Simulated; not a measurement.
Program: an electronic-structure code.

The input (input.yaml):

```yaml
accuracy: low
crystal:
  lattice:
    - [-2.953038, -5.114812, 0.0]
    - [4.429557, -2.557406, 0.0]
    - [0.0, 0.0, 5.773436]
  atoms:
    - { symbol: W, position: [0.77752445, 0.53129569, 0.01728029] }
    - { symbol: C, position: [0.50095272, 0.6943956, 0.25180333] }
    - { symbol: W, position: [0.70400536, 0.52860966, 0.50203505] }
    - { symbol: C, position: [0.50181168, 0.69395462, 0.74839435] }
    - { symbol: W, position: [0.52402372, 0.03001329, 0.05079024] }
    - { symbol: C, position: [0.25685204, 0.20186635, 0.25711011] }
    - { symbol: W, position: [0.49983418, 0.0130419, 0.4811407] }
    - { symbol: C, position: [0.216752, 0.23142579, 0.70892691] }
    - { symbol: W, position: [0.27399328, 0.51778384, -0.00344728] }
    - { symbol: C, position: [-0.02091398, 0.67507053, 0.29410792] }
    - { symbol: W, position: [0.26301602, 0.54692825, 0.49361615] }
    - { symbol: C, position: [-0.02222198, 0.69127933, 0.75690099] }
    - { symbol: W, position: [-0.01504936, 0.0639718, -0.00885321] }
    - { symbol: C, position: [0.74400169, 0.19750002, 0.2735029] }
    - { symbol: W, position: [0.00752355, 0.04248341, 0.48227975] }
    - { symbol: C, position: [0.75503975, 0.22988047, 0.7703489] }
basis:
  ecutwfc: 420.0
kpoints:
  mp_grid: { grid: [3, 3, 3] }
hamiltonian:
  xc: pbesol
  pseudopotentials: { kind: paw, paw: { folder: soft_1 } }
scf:
  occupations: { method: fermi_dirac, width: 0.24 }
  lower_state_search: "off"
  max_iter: 89
md:
  timestep: 1
  n_steps: 25
  ensemble: nve
  temperature: 2240.0
  initial_velocities: maxwell_boltzmann
  seed: 63580
  friction: 0.02
  temperature_schedule: [{ n_steps: 10, end_temperature: 100.0 }]
```

Run as:

```bash
$ dft run input.yaml --threads 2 --pin off --max-ram 5120MiB --backend cpu --events-out ev --progress --plain --runs-dir out
```

Q: What does the program answer?

A: The input was rejected before any iteration.

```
Error: invalid value for `md.friction`: only applies to ensemble: nvt_langevin or npt_langevin — drop it or switch ensemble
```

Run time: a run of the PBEsol dynamics calculation behind this (16 atoms in its input) lasted 0.04 s of wall time on 2 threads of Intel Xeon Platinum 8259CL (Skylake/Cascade Lake), with a peak memory of 0.061 GiB. The host was shared, so the time is rough. The program was a development build.
